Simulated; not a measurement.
# C7H11ClO2Ti: one molecule under many settings

Aim: run C7H11ClO2Ti under a spread of inputs, and see what each costs and gives.

Method: the settings change from run to run; program: unnamed code, Gaussian basis.

2 further runs of the same task are left out: 2 set aside as unsound or not needed.

**1. The molecule**

The structure was relaxed beforehand with PBE0-D4 in a triple-zeta def2 set.

22 atoms, charge 0, spin multiplicity 1.

Atoms are counted from 1 here; the program's logs count them from 0.

Bond lengths: C1–C2 1.518 Å, C1–H12 1.092 Å, C1–H13 1.093 Å, C1–H14 1.091 Å, C2–C3 1.492 Å, C2–H15 1.097 Å, C2–H16 1.093 Å, C3–C4 1.409 Å, C3–C7 1.416 Å, C3–Ti8 2.398 Å, C4–C5 1.415 Å, C4–Ti8 2.366 Å, C4–H17 1.079 Å, C5–C6 1.405 Å, C5–Ti8 2.351 Å, C5–H18 1.080 Å, C6–C7 1.412 Å, C6–Ti8 2.351 Å and more. Angles: C2–C1–H12 110.8°, C2–C1–H13 111.7°, C2–C1–H14 110.5°, H12–C1–H13 108.3°, H12–C1–H14 107.9°, H13–C1–H14 107.5°, C1–C2–C3 114.3°, C1–C2–H15 109.9°, C1–C2–H16 109.7°, C3–C2–H15 108.0°, C3–C2–H16 108.1°, H15–C2–H16 106.6°, C2–C3–C4 127.6°, C2–C3–C7 125.6°, C2–C3–Ti8 121.5°, C4–C3–C7 106.8°, C4–C3–Ti8 71.6°, C7–C3–Ti8 70.8° and more.

**2. HSE06/6-31G**

Set apart from the defaults: charge +1, multiplicity 2, high accuracy.

in.yaml

```yaml
crystal:
  periodic: [false, false, false]
  atoms:
    - {symbol: C, position_ang: [0.130792, -2.712611, 0.436374]}
    - {symbol: C, position_ang: [-0.279049, -1.511925, 1.269698]}
    - {symbol: C, position_ang: [-0.706889, -0.326765, 0.469768]}
    - {symbol: C, position_ang: [-1.030616, -0.287225, -0.901152]}
    - {symbol: C, position_ang: [-1.384572, 1.038168, -1.248998]}
    - {symbol: C, position_ang: [-1.269470, 1.829903, -0.094277]}
    - {symbol: C, position_ang: [-0.829448, 0.996790, 0.957816]}
    - {symbol: Ti, position_ang: [0.887371, 1.075162, -0.645973]}
    - {symbol: O, position_ang: [2.021421, 0.177027, 0.467695]}
    - {symbol: O, position_ang: [1.422167, 2.783757, -0.566864]}
    - {symbol: Cl, position_ang: [1.508924, 0.428105, -2.716028]}
    - {symbol: H, position_ang: [0.964478, -2.460522, -0.222439]}
    - {symbol: H, position_ang: [-0.694743, -3.078013, -0.179526]}
    - {symbol: H, position_ang: [0.448042, -3.534499, 1.080598]}
    - {symbol: H, position_ang: [-1.104455, -1.785768, 1.937596]}
    - {symbol: H, position_ang: [0.552904, -1.207816, 1.910704]}
    - {symbol: H, position_ang: [-0.973096, -1.116262, -1.589145]}
    - {symbol: H, position_ang: [-1.639746, 1.382289, -2.240044]}
    - {symbol: H, position_ang: [-1.445773, 2.893112, -0.030965]}
    - {symbol: H, position_ang: [-0.594053, 1.314586, 1.963653]}
    - {symbol: H, position_ang: [2.945806, 0.437804, 0.397085]}
    - {symbol: H, position_ang: [1.070004, 3.664681, -0.455577]}
basis:
  gaussian: {orbitals: 6-31G}
total_charge: 1
magnetization: {spin_polarized: true, initial_magnetization: 1}
hamiltonian: {xc: {name: HSE06}}
accuracy: high
output: {forces: true}
```

Launch:

```sh
$ dft run in.yaml --threads 4 --pin off --events-out ev --progress --plain --max-ram 66560MiB --backend cpu
```

What it wrote (excerpt; [...] marks lines left out):

```text
Functional definition: HSE06
  name "HSE06"
  cite "Heyd, Scuseria & Ernzerhof, J. Chem. Phys. 118, 8207 (2003) doi:10.1063/1.1564060"
  cite "Krukau, Vydrov, Izmaylov & Scuseria, J. Chem. Phys. 125, 224106 (2006) doi:10.1063/1.2404663"
  cite "Heyd & Scuseria, J. Chem. Phys. 120, 7274 (2004) doi:10.1063/1.1668634"
  cite "Ernzerhof & Perdew, J. Chem. Phys. 109, 3313 (1998) doi:10.1063/1.476928"
  cite "Perdew, Burke & Ernzerhof, Phys. Rev. Lett. 77, 3865 (1996) doi:10.1103/PhysRevLett.77.3865"
  parent pbe
[...]
  # The whole range is PBE's own exchange, as in plane waves. The composition of these papers is wPBEh.
[...]
3936 factors; integrals over basis functions are off by at most 7.1e-9 eV
163 factors; integrals over basis functions are off by at most 1.6e-9 eV
[...]
mean field -47137.87493457 eV, -1732.2849526463 hartree, gradient 8.7e-8 eV, S^2 0.762688; 6 other end points of the search recorded, 0 dependent functions left out
[...]
reference -47137.87494302 eV, -1732.2849529567 hartree; 54, 53 occupied and 91, 92 virtual orbitals, 3936 factors
Total energy: -47137.87494302 eV, -1732.2849529567 hartree
Atom 0 at     0.130792    -2.712611     0.436374 Å, force    -0.112108    -0.159740    -0.128548 eV/Å
Atom 1 at    -0.279049    -1.511925     1.269698 Å, force     0.035659     0.360262    -0.460929 eV/Å
Atom 2 at    -0.706889    -0.326765     0.469768 Å, force    -0.085852    -2.719862    -0.203477 eV/Å
[...]
Atom 6 at    -0.829448     0.996790     0.957816 Å, force    -0.499932     2.566382     0.781435 eV/Å
Atom 7 at     0.887371     1.075162    -0.645973 Å, force     2.307344     0.527962     0.021272 eV/Å
Atom 8 at     2.021421     0.177027     0.467695 Å, force    -1.239131     0.604541    -1.045567 eV/Å
Atom 9 at     1.422167     2.783757    -0.566864 Å, force    -0.583679    -1.548300    -0.062814 eV/Å
Atom 10 at     1.508924     0.428105    -2.716028 Å, force    -0.197801     0.083149     0.135350 eV/Å
Atom 11 at     0.964478    -2.460522    -0.222439 Å, force     0.125516    -0.005312    -0.029911 eV/Å
Atom 12 at    -0.694743    -3.078013    -0.179526 Å, force    -0.050507    -0.103311    -0.032593 eV/Å
Atom 13 at     0.448042    -3.534499     1.080598 Å, force     0.000895    -0.007309     0.031672 eV/Å
Atom 14 at    -1.104455    -1.785768     1.937596 Å, force    -0.232123     0.000840     0.213972 eV/Å
Atom 15 at     0.552904    -1.207816     1.910704 Å, force    -0.016202     0.088004     0.223119 eV/Å
Atom 16 at    -0.973096    -1.116262    -1.589145 Å, force    -0.122309    -0.049175     0.025206 eV/Å
Atom 17 at    -1.639746     1.382289    -2.240044 Å, force    -0.234440    -0.013341    -0.048279 eV/Å
Atom 18 at    -1.445773     2.893112    -0.030965 Å, force    -0.140507    -0.030795     0.056758 eV/Å
Atom 19 at    -0.594053     1.314586     1.963653 Å, force    -0.146280     0.006018     0.078844 eV/Å
Atom 20 at     2.945806     0.437804     0.397085 Å, force     1.037941    -0.053066     0.502648 eV/Å
Atom 21 at     1.070004     3.664681    -0.455577 Å, force     0.167753     0.880696     0.034477 eV/Å
Dipole moment:    -0.801473     0.429637     0.733025 e Å
```

Wall time 2.9 min (4 threads of AMD EPYC 7R13, shared host); peak memory 1.8 GiB.

Largest force 2.729 eV/Å, ⟨S²⟩ 0.763.

**3. PBEsol/aug-pcseg-2**

Options: coordinates scaled by 0.92, the search for lower states set to full.

in.yaml

```yaml
crystal:
  periodic: [false, false, false]
  atoms:
    - {symbol: C, position_ang: [0.120329, -2.495603, 0.401464]}
    - {symbol: C, position_ang: [-0.256725, -1.390971, 1.168122]}
    - {symbol: C, position_ang: [-0.650338, -0.300624, 0.432187]}
    - {symbol: C, position_ang: [-0.948166, -0.264247, -0.829060]}
    - {symbol: C, position_ang: [-1.273806, 0.955115, -1.149078]}
    - {symbol: C, position_ang: [-1.167913, 1.683511, -0.086735]}
    - {symbol: C, position_ang: [-0.763092, 0.917047, 0.881191]}
    - {symbol: Ti, position_ang: [0.816381, 0.989149, -0.594295]}
    - {symbol: O, position_ang: [1.859708, 0.162865, 0.430280]}
    - {symbol: O, position_ang: [1.308393, 2.561057, -0.521515]}
    - {symbol: Cl, position_ang: [1.388210, 0.393856, -2.498746]}
    - {symbol: H, position_ang: [0.887319, -2.263680, -0.204644]}
    - {symbol: H, position_ang: [-0.639164, -2.831772, -0.165164]}
    - {symbol: H, position_ang: [0.412198, -3.251739, 0.994150]}
    - {symbol: H, position_ang: [-1.016098, -1.642906, 1.782589]}
    - {symbol: H, position_ang: [0.508672, -1.111190, 1.757847]}
    - {symbol: H, position_ang: [-0.895248, -1.026961, -1.462013]}
    - {symbol: H, position_ang: [-1.508566, 1.271706, -2.060841]}
    - {symbol: H, position_ang: [-1.330111, 2.661663, -0.028487]}
    - {symbol: H, position_ang: [-0.546529, 1.209419, 1.806561]}
    - {symbol: H, position_ang: [2.710141, 0.402780, 0.365318]}
    - {symbol: H, position_ang: [0.984404, 3.371506, -0.419131]}
basis:
  gaussian: {orbitals: aug-pcseg-2}
hamiltonian: {xc: {name: PBEsol}}
scf: {lower_state_search: full}
```

Launch:

```sh
$ dft run in.yaml --threads 4 --pin off --events-out ev --progress --plain --max-ram 66560MiB --backend cuda --devices 0, --max-vram 37GiB
```

What it wrote (excerpt; [...] marks lines left out):

```text
Functional definition: PBEsol
  name "PBEsol"
  cite "Perdew et al., Phys. Rev. Lett. 100, 136406 (2008) doi:10.1103/PhysRevLett.100.136406"
  cite "Perdew, Burke & Ernzerhof, Phys. Rev. Lett. 77, 3865 (1996) doi:10.1103/PhysRevLett.77.3865"
  parent pbesol
[...]
3289 factors; their error is unknown
[...]
mean field -47061.11265892 eV, -1729.4639910474 hartree, gradient 6.2e-5 eV, S^2 0.000000; 4 other end points of the search recorded, 9 dependent functions left out
reference -47061.11274699 eV, -1729.4639942840 hartree; 54, 54 occupied and 735, 735 virtual orbitals, 3289 factors
Total energy: -47061.11274699 eV, -1729.4639942840 hartree
```

Wall time 45 s (1 × H100 (card shared with other runs) with 4 threads of AMD EPYC 7R13, shared host); peak host memory 1.4 GiB.

**4. PBEsol/cc-pVTZ-DK**

Options: multiplicity 3, D3(BJ) with three-body dispersion, the search for lower states set to full.

in.yaml

```yaml
crystal:
  periodic: [false, false, false]
  atoms:
    - {symbol: C, position_ang: [0.130792, -2.712611, 0.436374]}
    - {symbol: C, position_ang: [-0.279049, -1.511925, 1.269698]}
    - {symbol: C, position_ang: [-0.706889, -0.326765, 0.469768]}
    - {symbol: C, position_ang: [-1.030616, -0.287225, -0.901152]}
    - {symbol: C, position_ang: [-1.384572, 1.038168, -1.248998]}
    - {symbol: C, position_ang: [-1.269470, 1.829903, -0.094277]}
    - {symbol: C, position_ang: [-0.829448, 0.996790, 0.957816]}
    - {symbol: Ti, position_ang: [0.887371, 1.075162, -0.645973]}
    - {symbol: O, position_ang: [2.021421, 0.177027, 0.467695]}
    - {symbol: O, position_ang: [1.422167, 2.783757, -0.566864]}
    - {symbol: Cl, position_ang: [1.508924, 0.428105, -2.716028]}
    - {symbol: H, position_ang: [0.964478, -2.460522, -0.222439]}
    - {symbol: H, position_ang: [-0.694743, -3.078013, -0.179526]}
    - {symbol: H, position_ang: [0.448042, -3.534499, 1.080598]}
    - {symbol: H, position_ang: [-1.104455, -1.785768, 1.937596]}
    - {symbol: H, position_ang: [0.552904, -1.207816, 1.910704]}
    - {symbol: H, position_ang: [-0.973096, -1.116262, -1.589145]}
    - {symbol: H, position_ang: [-1.639746, 1.382289, -2.240044]}
    - {symbol: H, position_ang: [-1.445773, 2.893112, -0.030965]}
    - {symbol: H, position_ang: [-0.594053, 1.314586, 1.963653]}
    - {symbol: H, position_ang: [2.945806, 0.437804, 0.397085]}
    - {symbol: H, position_ang: [1.070004, 3.664681, -0.455577]}
basis:
  gaussian: {orbitals: cc-pVTZ-DK}
magnetization: {spin_polarized: true, initial_magnetization: 2}
hamiltonian: {xc: {name: PBEsol}, dispersion: d3bjatm}
scf: {lower_state_search: full}
output: {forces: true}
```

The command is unchanged.

What it wrote (excerpt; [...] marks lines left out):

```text
Functional definition: PBEsol
  name "PBEsol"
  cite "Perdew et al., Phys. Rev. Lett. 100, 136406 (2008) doi:10.1103/PhysRevLett.100.136406"
  cite "Perdew, Burke & Ernzerhof, Phys. Rev. Lett. 77, 3865 (1996) doi:10.1103/PhysRevLett.77.3865"
  parent pbesol
[...]
2917 factors; their error is unknown
[...]
mean field -47225.53224078 eV, -1735.5062992331 hartree, gradient 5.3e-6 eV, S^2 2.005672; 19 other end points of the search recorded, 0 dependent functions left out
[...]
reference -47225.53233620 eV, -1735.5063027399 hartree; 55, 53 occupied and 471, 473 virtual orbitals, 2917 factors
Total energy: -47225.87070144 eV, -1735.5187374330 hartree
Relativity: scalar
Atom 0 at     0.130792    -2.712611     0.436374 Å, force    -0.123365     0.164965     0.126424 eV/Å
Atom 1 at    -0.279049    -1.511925     1.269698 Å, force     0.002368     0.119912    -0.523481 eV/Å
[...]
Atom 12 at    -0.694743    -3.078013    -0.179526 Å, force    -0.226839    -0.100778    -0.175712 eV/Å
Atom 13 at     0.448042    -3.534499     1.080598 Å, force     0.081257    -0.220689     0.175302 eV/Å
Atom 14 at    -1.104455    -1.785768     1.937596 Å, force    -0.292249    -0.054528     0.249698 eV/Å
Atom 15 at     0.552904    -1.207816     1.910704 Å, force     0.191012     0.129364     0.215615 eV/Å
Atom 16 at    -0.973096    -1.116262    -1.589145 Å, force     0.006296    -0.288604    -0.194940 eV/Å
Atom 17 at    -1.639746     1.382289    -2.240044 Å, force    -0.323152     0.045563    -0.303155 eV/Å
Atom 18 at    -1.445773     2.893112    -0.030965 Å, force    -0.028693     0.305215     0.031839 eV/Å
Atom 19 at    -0.594053     1.314586     1.963653 Å, force    -0.053906     0.052300     0.377985 eV/Å
Atom 20 at     2.945806     0.437804     0.397085 Å, force     0.722234    -0.158194     0.116746 eV/Å
Atom 21 at     1.070004     3.664681    -0.455577 Å, force    -0.179819     0.582149     0.042630 eV/Å
Dipole moment:    -0.657315     0.109767     0.585554 e Å
```

Run time: 3.1 min. Hardware: 1 × H100 (card shared with other runs) with 4 threads of AMD EPYC 7R13, shared host; peak host memory 1.7 GiB.

Largest force 1.869 eV/Å, dipole 4.26 D, ⟨S²⟩ 2.006.

**5. B3LYP/def2-TZVPP**

This run has D4 dispersion, high accuracy.

in.yaml: that of step 4 with these lines changed.

```diff
@@ -26,6 +26,5 @@
 basis:
-  gaussian: {orbitals: cc-pVTZ-DK}
-magnetization: {spin_polarized: true, initial_magnetization: 2}
-hamiltonian: {xc: {name: PBEsol}, dispersion: d3bjatm}
-scf: {lower_state_search: full}
+  gaussian: {orbitals: def2-TZVPP}
+hamiltonian: {xc: {name: B3LYP}, dispersion: d4}
+accuracy: high
 output: {forces: true}
```

The command is unchanged.

What it wrote:

```text
Functional definition: B3LYP
  name "B3LYP"
  cite "Stephens, Devlin, Chabalowski & Frisch, J. Phys. Chem. 98, 11623 (1994) doi:10.1021/j100096a001"
  cite "Becke, Phys. Rev. A 38, 3098 (1988) doi:10.1103/PhysRevA.38.3098"
  cite "Lee, Yang & Parr, Phys. Rev. B 37, 785 (1988) doi:10.1103/PhysRevB.37.785"
  cite "Vosko, Wilk & Nusair, Can. J. Phys. 58, 1200 (1980) doi:10.1139/p80-159"
  parameter a0 = 0.2
  parameter ax = 0.72
  parameter ac = 0.81
  exchange = (1 - a0 - ax)*slater_x + ax*b88_x + a0*exact_x
  correlation = (1 - ac)*vwn_rpa_c + ac*lyp_c
9653 factors; integrals over basis functions are off by at most 1.8e-7 eV
mean field evaluation 1: about -47153.0353 eV, gradient 1.2e2 eV
mean field evaluation 2: about -46824.4467 eV, gradient 4.9e2 eV
mean field evaluation 4: about -47168.2196 eV, gradient 9.2e1 eV
mean field evaluation 8: about -47181.8127 eV, gradient 9.1e-1 eV
mean field evaluation 16: about -47182.0892 eV, gradient 8.1e-3 eV
mean field evaluation 32: about -47182.0892 eV, gradient 3.9e-8 eV
mean field -47182.08920343 eV, -1733.9097970574 hartree, gradient 3.9e-8 eV, S^2 0.000000; 0 other end points of the search recorded, 0 dependent functions left out
the calculation of the forces begins
reference -47182.08926344 eV, -1733.9097992628 hartree; 54, 54 occupied and 485, 485 virtual orbitals, 9653 factors
Total energy: -47183.21575601 eV, -1733.9511971010 hartree
Atom 0 at     0.130792    -2.712611     0.436374 Å, force     0.083663    -0.194835    -0.110762 eV/Å
Atom 1 at    -0.279049    -1.511925     1.269698 Å, force    -0.009429     0.050313     0.233671 eV/Å
Atom 2 at    -0.706889    -0.326765     0.469768 Å, force    -0.100291    -0.015025     0.014540 eV/Å
Atom 3 at    -1.030616    -0.287225    -0.901152 Å, force    -0.088412    -0.216555    -0.130372 eV/Å
Atom 4 at    -1.384572     1.038168    -1.248998 Å, force    -0.164518     0.067441    -0.200344 eV/Å
Atom 5 at    -1.269470     1.829903    -0.094277 Å, force    -0.150752     0.219521     0.035539 eV/Å
Atom 6 at    -0.829448     0.996790     0.957816 Å, force    -0.052910     0.054909     0.255054 eV/Å
Atom 7 at     0.887371     1.075162    -0.645973 Å, force     0.075983    -0.027069    -0.123015 eV/Å
Atom 8 at     2.021421     0.177027     0.467695 Å, force     0.222473    -0.135867     0.170764 eV/Å
Atom 9 at     1.422167     2.783757    -0.566864 Å, force     0.101620     0.310425     0.008690 eV/Å
Atom 10 at     1.508924     0.428105    -2.716028 Å, force     0.088164    -0.064324    -0.231624 eV/Å
Atom 11 at     0.964478    -2.460522    -0.222439 Å, force    -0.054014    -0.035949     0.036914 eV/Å
Atom 12 at    -0.694743    -3.078013    -0.179526 Å, force     0.049143     0.011559     0.027449 eV/Å
Atom 13 at     0.448042    -3.534499     1.080598 Å, force    -0.011600     0.030119    -0.037489 eV/Å
Atom 14 at    -1.104455    -1.785768     1.937596 Å, force     0.048878     0.003837    -0.023294 eV/Å
Atom 15 at     0.552904    -1.207816     1.910704 Å, force    -0.062210    -0.037959    -0.022743 eV/Å
Atom 16 at    -0.973096    -1.116262    -1.589145 Å, force    -0.016319     0.083089     0.067586 eV/Å
Atom 17 at    -1.639746     1.382289    -2.240044 Å, force     0.012909    -0.028078     0.085700 eV/Å
Atom 18 at    -1.445773     2.893112    -0.030965 Å, force     0.011510    -0.087087    -0.004891 eV/Å
Atom 19 at    -0.594053     1.314586     1.963653 Å, force    -0.025124    -0.027297    -0.081001 eV/Å
Atom 20 at     2.945806     0.437804     0.397085 Å, force     0.030091    -0.015053     0.025181 eV/Å
Atom 21 at     1.070004     3.664681    -0.455577 Å, force     0.011147     0.053885     0.004446 eV/Å
Dipole moment:    -0.411218     0.295194     0.490580 e Å
```

Run time: 97 s. Hardware: 1 × H100 (card shared with other runs) with 4 threads of AMD EPYC 7R13, shared host; peak host memory 2.5 GiB.

Largest force 0.327 eV/Å, dipole 3.39 D.

**6. CAM-B3LYP/cc-pVTZ-DK**

Options: charge +1, multiplicity 2, density fitting with def2-universal-jkfit, a point charge of -1.00 e beside it, D3(BJ) with three-body dispersion, high accuracy.

in.yaml: that of step 5 with these lines changed.

```diff
@@ -26,5 +26,6 @@
 basis:
-  gaussian: {orbitals: def2-TZVPP}
-hamiltonian: {xc: {name: B3LYP}, dispersion: d4}
+  gaussian: {orbitals: cc-pVTZ-DK, fitting: {mean_field: def2-universal-jkfit}, point_charges: [{charge: -1.00, position_ang: [6.402, 0.611, -0.782]}]}
+total_charge: 1
+magnetization: {spin_polarized: true, initial_magnetization: 1}
+hamiltonian: {xc: {name: CAM-B3LYP}, dispersion: d3bjatm}
 accuracy: high
-output: {forces: true}
```

The command is unchanged.

What it wrote (excerpt; [...] marks lines left out):

```text
Functional definition: CAM-B3LYP
  name "CAM-B3LYP"
  cite "Yanai, Tew & Handy, Chem. Phys. Lett. 393, 51 (2004) doi:10.1016/j.cplett.2004.06.011"
  cite "Iikura, Tsuneda, Yanai & Hirao, J. Chem. Phys. 115, 3540 (2001) doi:10.1063/1.1383587"
  cite "Becke, Phys. Rev. A 38, 3098 (1988) doi:10.1103/PhysRevA.38.3098"
  cite "Lee, Yang & Parr, Phys. Rev. B 37, 785 (1988) doi:10.1103/PhysRevB.37.785"
  cite "Vosko, Wilk & Nusair, Can. J. Phys. 58, 1200 (1980) doi:10.1139/p80-159"
[...]
  # Exact exchange under (alpha + beta erf(omega r))/r, Becke's under what is left of 1/r.
[...]
1269 factors; integrals over basis functions are off by at most 8.8e-1 eV
1269 factors; integrals over basis functions are off by at most 3.5e-6 eV
[...]
mean field -47333.44938898 eV, -1739.4721812808 hartree, gradient 6.4e-8 eV, S^2 0.767404; 4 other end points of the search recorded, 0 dependent functions left out
reference -47333.44942039 eV, -1739.4721824348 hartree; 54, 53 occupied and 472, 473 virtual orbitals, 1269 factors
Total energy: -47334.10049045 eV, -1739.4961088185 hartree
Relativity: scalar
```

Wall time 31 s (1 × H100 (card shared with other runs) with 4 threads of AMD EPYC 7R13, shared host); peak host memory 1.3 GiB.

⟨S²⟩ 0.767.

(Part 1 of 2 ends here.)
